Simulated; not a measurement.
# WC: response to strain

WC is deformed so: equal xy, yz and zx engineering shear strains of -1 %. What stress and forces result, by LAPW and PAW?

Computed with an electronic-structure code (DFT PBEsol, scalar-relativistic, unless a step's input says otherwise).

3 further runs of the same task are left out: 3 that didn't finish.

### 1 Starting point

Symmetry: P-6m2, No. 187, hexagonal system. Conventional cell: a = 2.901 Å, b = 2.901 Å, c = 2.829 Å, α = 90.00°, β = 90.00°, γ = 120.00°. W (site symmetry -6m2) is surrounded by 6 C at 2.19 Å. C (site symmetry -6m2) has 6 W at 2.19 Å as nearest neighbours.

As a file:

```
CELL_PARAMETERS angstrom
2.90050 0.00000 0.00000
-1.45025 2.51191 0.00000
0.00000 0.00000 2.82900
ATOMIC_POSITIONS crystal
W 0.00000 0.00000 0.00000
C 0.66667 0.33333 0.50000
```

Atoms are numbered in the order of the input: W1, C2.

### 2 The deformed structure

Space group P-6m2 before, P1 after.

### 3 LAPW, all electrons

Input file input.yaml:

```yaml
crystal:
  lattice:
    - [2.900501436, -0.0145025072, -0.0145025072]
    - [-1.4628102576, 2.5191591809, -0.0053082861]
    - [-0.014145, -0.014145, 2.829]
  atoms:
    - { symbol: W, position: [0.0, 0.0, 0.0] }
    - { symbol: C, position: [0.6666666667, 0.3333333333, 0.5] }
kpoints:
  mp_grid: { grid: [14, 14, 13] }
  band_path:
    path:
      - [0.0, 0.0, 0.0]
      - [0.0, 0.0, 0.5]
      - [-0.5, 0.5, 0.0]
      - [0.0, 0.0, 0.0]
      - [0.0, -0.5, 0.0]
      - [-0.5, 0.0, 0.5]
      - [0.0, 0.0, 0.0]
      - [-0.5, 0.0, 0.0]
      - [0.0, -0.5, 0.5]
    npoints: 5
scf:
  occupations: { method: fermi_dirac, width: 0.05 }
hamiltonian:
  xc: pbesol
  pseudopotentials: { kind: all_electron, lapw: { basis_error: 0.0005 } }
output:
  forces: true
  stress: true
  eigenvalues: true
```

The run is started by

```
> dft run input.yaml --threads 1 --pin off --max-ram 3072MiB --backend cpu --events-out ev --progress --plain --runs-dir out
```

The program printed, cut to the lines that bear on the results:

```text
LAPW: plane waves up to 9.882 Å⁻¹, error target 5.0e-4 eV per atom; small_component_spin mean_spin; C in spheres of 0.895 Å, 6 of its electrons in bands, Dirac shells []; W in spheres of 1.277 Å, 44 of its electrons in bands, Dirac shells []
[...]
Pseudopotentials: kind: all_electron
Pseudopotential: W, LAPW, valence charge 44, Koelling and Harmon's equation, gaussian nucleus
Pseudopotential: C, LAPW, valence charge 6, Koelling and Harmon's equation, gaussian nucleus
Functional definition: PBEsol
[...]
Crystal: 2 atoms, lattice volume = 20.610 Å³
Basis set: ecut = 372.09627772425694 eV, 333 PW (Γ), exchange–correlation at level 2
Bands: 30, of which v1, the nominal top of the filled ones, is band 25 counted from 1 (24 counted from 0)
Symmetry: 1 space group operations
Space group: P1 (ITA 1), of the structure as read, at distance tolerance 2.7e-5 Å
k-points: 1276 of 2548 (time reversal used)
[...]
SCF iter   1: F=—  HF=-440108.558844 eV  |F-HF|=—  |Δ(HF+E_count)|=         —  Δρ=1.25e-1  dr2=3.88e0  ethr=7.75e-3  ⟨swp⟩=2.0  Hψ=236963  notcnv=0
[...]
the basis was enlarged: its passes take 1.2 MiB over the memory plan, 1 of 1 planned eigensolver slots
[...]
SCF iter   8: F=-440107.071073 eV  HF=-440107.071073 eV  |F-HF|=1.51e-9  |Δ(HF+E_count)|=   1.12e-8  Δρ=3.69e-6  dr2=1.42e-9  ethr=2.57e-10  ⟨swp⟩=3.0  Hψ=114716  notcnv=0
[...]
NSCF: frozen V_eff on 41 k-points
SCF converged after 8 iterations
Free energy (F): -440107.071073 eV
[...]
E sigma→0 (E₀):  -440107.069790 eV
Entropy (-TS):   -0.002567 eV (-1.284 meV/atom)
Fermi energy:    25.711832 eV
[...]
--- Forces (eV/Å), atoms counted from 1 ---
  atom   1  W     -0.06437615    -0.00125325    -0.00646361
  atom   2  C      0.06438154     0.00125300     0.00646368
[...]
--- Stress (GPa, compression-positive) ---
       -0.678746       2.486944       3.237563
        2.486944      -0.518989       3.236729
        3.237563       3.236729      -0.450422
  P = ⅓ Tr σ = -0.5494 GPa (-5.494 kbar)
--- Band table (eV; the first three rows and the last of 1276) ---
[...]
```

Run time: 9.1 min. Hardware: 1 thread of Arm Neoverse V2, shared host; peak memory 2.7 GiB.

In short: pressure -0.55 GPa; no gap; largest force 0.065 eV/Å.

### 4 Frozen-core PAW

Input file input.yaml:

```yaml
crystal:
  lattice:
    - [2.900501436, -0.0145025072, -0.0145025072]
    - [-1.4628102576, 2.5191591809, -0.0053082861]
    - [-0.014145, -0.014145, 2.829]
  atoms:
    - { symbol: W, position: [0.0, 0.0, 0.0] }
    - { symbol: C, position: [0.6666666667, 0.3333333333, 0.5] }
kpoints:
  mp_grid: { grid: [14, 14, 13] }
scf:
  occupations: { method: fermi_dirac, width: 0.05 }
hamiltonian:
  xc: pbesol
  pseudopotentials: { kind: paw }
output:
  forces: true
  stress: true
  eigenvalues: true
  efg: { contact_densities: true }
  write_density: true
  write_potential: true
  elf: true
  volumetric_format: npy
```

The run is started by

```
> dft run input.yaml --threads 1 --pin off --max-ram 3072MiB --backend cpu --events-out ev --progress --plain --runs-dir out
```

The program printed:

```text
W: output.efg is read without spin–orbit coupling, which moves field gradients at and beside such atoms by some per cent and up to a factor of two; PAW files take it under magnetization.noncollinear and magnetization.spin_orbit
Engine: dft
Pseudopotentials: kind: paw
Pseudopotential: W, paw, valence charge 14, recommended cutoff 420 eV (normal)
Pseudopotential: C, paw, valence charge 4, recommended cutoff 420 eV (normal)
Functional definition: PBEsol
  exchange = pbesol_x
  correlation = pbesol_c
Crystal: 2 atoms, lattice volume = 20.610 Å³
Basis set: ecut = 420 eV, 405 PW (Γ), exchange–correlation on 40×40×40 points (8 copies of the dense FFT grid, shifted against one another)
Bands: 13, of which v1, the nominal top of the filled ones, is band 9 counted from 1 (8 counted from 0)
Symmetry: 1 space group operations
Space group: P1 (ITA 1), of the structure as read, at distance tolerance 2.7e-5 Å
k-points: 1276 of 2548 (time reversal used)
Non-local potential: W, projectors of the file, l = 0: 3, l = 1: 2, l = 2: 2, l = 3: 1
Non-local potential: C, projectors of the file, l = 0: 2, l = 1: 2, l = 2: 1
PAW form: soft (Blöchl's): semilocal exchange-correlation on the pseudo side does not see the compensation charge
PAW frozen core: W, regenerated for the run's functional, and the local potential with it (the file was generated under x = pbe(κ = 0.804, μ = 0.2195149727645171), c = pbe(β = 0.06672455060314922))
PAW frozen core: C, regenerated for the run's functional, and the local potential with it (the file was generated under x = pbe(κ = 0.804, μ = 0.2195149727645171), c = pbe(β = 0.06672455060314922))
PAW one-centre angular grid: W, 590 points (default); XC on 64 Gauss nodes
PAW one-centre angular grid: C, 110 points (default); XC on 64 Gauss nodes
Initial density: superposition of atomic densities (neutral atoms: chi_scale 0, normalization atom), corrected by the library's trained network
Initial wavefunctions: pseudopotential atomic-orbital guess
Functional: x = pbesol(κ = 0.804, μ = 0.12345679012345678), c = pbesol(β = 0.046)
SCF iter   1: F=—  HF=-10503.729010 eV  |F-HF|=—  |Δ(HF+E_count)|=         —  Δρ=1.22e-2  dr2=2.61e-2  ethr=1.77e-3  ⟨swp⟩=5.8  Hψ=82850  notcnv=0
preconditioner: auto → none  [metal: Δε(μ)=0.004 eV  Ē_g=10.141 eV  σ=0.050 eV  W_gap=0.02  n_scr=8 (ndim 8)  ℏωp=25.9 eV  f_vac=0.000  D(μ)=0.31/eV (n_scr^D=0)  sad-step TF]
SCF iter   2: F=—  HF=-10503.727367 eV  |F-HF|=—  |Δ(HF+E_count)|=   1.64e-3  Δρ=7.77e-3  dr2=1.22e-2  ethr=1.45e-4  ⟨swp⟩=1.0  Hψ=26800  notcnv=0
SCF iter   3: F=—  HF=-10503.725189 eV  |F-HF|=—  |Δ(HF+E_count)|=   2.18e-3  Δρ=8.64e-4  dr2=9.08e-5  ethr=6.80e-5  ⟨swp⟩=2.0  Hψ=27308  notcnv=0
SCF iter   4: F=—  HF=-10503.725147 eV  |F-HF|=—  |Δ(HF+E_count)|=   4.21e-5  Δρ=2.39e-4  dr2=4.49e-6  ethr=5.05e-7  ⟨swp⟩=2.2  Hψ=26371  notcnv=0
SCF iter   5: F=—  HF=-10503.725148 eV  |F-HF|=—  |Δ(HF+E_count)|=   9.46e-7  Δρ=4.31e-5  dr2=2.00e-7  ethr=2.49e-8  ⟨swp⟩=1.4  Hψ=20044  notcnv=0
SCF iter   6: F=-10503.725148 eV  HF=-10503.725148 eV  |F-HF|=6.36e-9  |Δ(HF+E_count)|=   2.18e-9  Δρ=7.56e-6  dr2=9.85e-9  ethr=5.56e-10  ⟨swp⟩=8.8  Hψ=95005  notcnv=0
SCF 1 converged in 6 iterations: F = -10503.725148 eV  dr2 = 9.85e-9
SCF converged after 6 iterations
Free energy (F): -10503.725148 eV
Harris-Foulkes:  -10503.725148 eV  (|F-HF|=6.36e-9)
Internal energy: -10503.722581 eV  (E = F + TS)
E sigma→0 (E₀):  -10503.723864 eV
Entropy (-TS):   -0.002567 eV (-1.283 meV/atom)
Fermi energy:    20.595427 eV
--- Per-component energies (eV) ---
  E_band       = -57.881998
  E_kinetic    = 542.143167
  E_local      = -662.176901  (includes V_loc(G=0)·N_el)
  E_nonlocal   = 28.134417
  E_hartree    = 233.774018
  E_xc         = -314.623289
  E_vxc        = -300.167764  (∫ρ·V_xc dr)
  E_paw        = -8530.872098  (= ΣΔE_a)
  E_vpaw       = -133.360295  (= ΣTr[D̂ρ^β])
  E_aug_tail   = -0.000063  (compensation charges beyond the density's cutoff)
  E_ewald      = -1800.344726
  E_core_change = 0.242893  (= ΣΔE_core)
  E_smearing   = -0.002567  (= −TS)
  E_closure    = 0.000000  (closes the sum)
  Σ components = -10503.725148   (vs F -10503.725148, Δ=0.00e0)
--- Forces (eV/Å), atoms counted from 1 ---
  atom   1  W     -0.06445668    -0.00125362    -0.00647094
  atom   2  C      0.06443307     0.00125489     0.00646860
  max |Σ_I F_I| component: 2.36e-5 eV/Å
--- Stress (GPa, compression-positive) ---
       -0.733328       2.488158       3.246012
        2.488158      -0.573808       3.245120
        3.246012       3.245120      -0.490815
  P = ⅓ Tr σ = -0.5993 GPa (-5.993 kbar)
--- PAW observables at the nuclei: V_zz in 10²¹ V/m², potentials from the cell's mean, atoms counted from 1 ---
  atom   1  W  V_zz =   -14.408080   η = 0.1189   by run symmetry: allowed
            electrostatic potential = -14818.540606 V   contact ρ = 8810900.759854 e/Å³
  atom   2  C  V_zz =    -0.149507   η = 0.7293   by run symmetry: allowed
            electrostatic potential = -431.785053 V   contact ρ = 861.029392 e/Å³
--- Band table (eV; the first three rows and the last of 1276) ---
  k-point 0: bands = ["-53.2654", "-17.2826", "-17.1856", "-17.1652", "6.1239", "16.2304", "17.1467", "17.3107", "20.7189", "23.8257", "23.8602", "26.2386", "26.3361"]
  k-point 1: bands = ["-53.2630", "-17.3292", "-17.1816", "-17.1613", "6.2711", "16.1636", "17.2140", "17.3764", "20.6943", "23.3137", "23.3639", "26.5421", "26.6251"]
  k-point 2: bands = ["-53.2562", "-17.4565", "-17.1705", "-17.1502", "6.6971", "15.8591", "17.4086", "17.5658", "20.8098", "22.3414", "22.4112", "26.8376", "26.9153"]
  k-point 1275: bands = ["-53.1653", "-17.8959", "-17.8680", "-17.2744", "9.3059", "14.0546", "16.3347", "16.4430", "20.8296", "25.0358", "25.7875", "27.3778", "29.7598"]
```

Wall time 41 s (1 thread of Arm Neoverse V2, shared host); peak memory 0.68 GiB.

This run gives: pressure -0.60 GPa; no gap; largest force 0.065 eV/Å; Vzz W1 -14.41 (η = 0.12), C2 -0.15 (η = 0.73) (10²¹ V/m²).

Density in a lattice plane of the grid's cell (edges 2.90 and 2.83 Å, at 0.000 of the third edge), which holds W.

Values in e/Å³, 12 rows by 12 columns:
```
4.74 5.11 4.21 2.07 0.68 0.40 0.35 0.40 0.70 2.11 4.25 5.11
4.81 4.29 2.86 1.30 0.53 0.39 0.36 0.39 0.55 1.35 2.93 4.34
2.67 2.21 1.35 0.70 0.45 0.40 0.40 0.41 0.46 0.73 1.41 2.25
0.88 0.76 0.57 0.46 0.43 0.45 0.45 0.45 0.44 0.47 0.58 0.77
0.45 0.43 0.41 0.42 0.46 0.50 0.52 0.50 0.45 0.42 0.41 0.43
0.38 0.38 0.39 0.42 0.47 0.52 0.55 0.52 0.46 0.41 0.38 0.38
0.45 0.44 0.42 0.43 0.47 0.51 0.52 0.50 0.45 0.42 0.41 0.43
0.88 0.78 0.59 0.48 0.45 0.46 0.46 0.45 0.44 0.46 0.57 0.76
2.67 2.25 1.41 0.74 0.47 0.42 0.40 0.41 0.45 0.70 1.35 2.21
4.81 4.33 2.92 1.35 0.55 0.40 0.37 0.39 0.53 1.30 2.86 4.30
4.74 5.11 4.25 2.11 0.70 0.40 0.35 0.40 0.68 2.07 4.21 5.11
3.53 4.75 4.69 2.48 0.78 0.41 0.35 0.41 0.78 2.48 4.69 4.75
```
Columns run along the first of these edges and rows up along the second, over one cell in 12 and 12 even steps from the bottom left corner. Atoms in the plane (fractional): W at (0.00, 0.00).

ELF in the same plane.

Ten even steps from ' ' (0.00) to '@' (0.74):
```
..::==##%%@@##++------======------++##@@%%##==::
==++**%%@@%%**++------======------++##%%@@%%**++
##%%%%@@%%##++==::----======----::==++##%%@@%%%%
@@@@@@%%##++----::--==++++++==--::--==**##@@@@@@
%%%%##**++--------==++******++==------==++**##%%
**++++==--------==++**######**++==--------==++++
------------==++**####%%%%%%####**==------------
::::------==++**####%%%%%%%%%%####**++==------::
------====++**##%%%%%%%%%%%%%%%%%%##**++====----
========++++**##%%%%%%%%%%%%%%%%%%##**++++======
------====++**##%%%%%%%%%%%%%%%%%%##**++====----
::::------==++**##%%%%%%%%%%%%%%##**++==------::
------------==++**####%%%%%%####**++==----------
**++++==--------==++**######**++==--------==++++
%%%%##**++==------==++******++==--------++**##%%
@@@@@@@@##++==--::--==++++++==--::----++##%%@@@@
##%%%%@@%%##++==::----======----::==++##%%@@%%%%
==++**%%@@%%**++------======------==**%%@@%%**++
..::==##%%@@##++------======------++##@@%%##==::
  ..--**%%@@%%**------======------**%%@@%%**--..
```
Columns run along the first of these edges and rows up along the second, over one cell in 24 and 20 even steps from the bottom left corner. Atoms in the plane (fractional): W at (0.00, 0.00).

Both are smooth fields of the valence electrons: close to the nuclei they are not physical.

Maxima of ELF outside the ion cores: 0.81 beside C, off the lines to its neighbours, 0.7 Å from C; 0.66 between the atoms, 1.7 Å from W.

### 5 Stress and forces compared

Stress (GPa, compression positive):

```
method     xx     yy     zz    yz    xz    xy
  LAPW  -0.68  -0.52  -0.45  3.24  3.24  2.49
   PAW  -0.73  -0.57  -0.49  3.25  3.25  2.49
```

Forces (eV/Å):

```
atom  LAPW x  LAPW y  LAPW z   PAW x   PAW y   PAW z
  W1  -0.064  -0.001  -0.006  -0.064  -0.001  -0.006
  C2   0.064   0.001   0.006   0.064   0.001   0.006
```

| method | pressure (GPa) | largest force (eV/Å) | Vzz W1 (10²¹ V/m²) | Vzz C2 (10²¹ V/m²) | SCF cycles, all passes |
| --- | --- | --- | --- | --- | --- |
| LAPW | -0.55 | 0.065 | – | – | 8 |
| PAW | -0.60 | 0.065 | -14.41 | -0.15 | 6 |

### 6 Outcome

| quantity | value |
| --- | --- |
| pressure | LAPW -0.55, PAW -0.60 GPa |
| largest shear or deviatoric stress (LAPW) | 3.24 GPa |

In words: The largest part of the stress beyond the pressure is 3.24 GPa in size; the atoms are carried along and not relaxed. No run of the undeformed cell stands beside it, so the pressure holds what the given cell had before the change. PAW: stress within 0.05 GPa of LAPW, forces within 1 meV/Å. Spin-orbit coupling is left out, though the cell holds W; in elements this heavy it can shift bands and gaps by tenths of an eV.
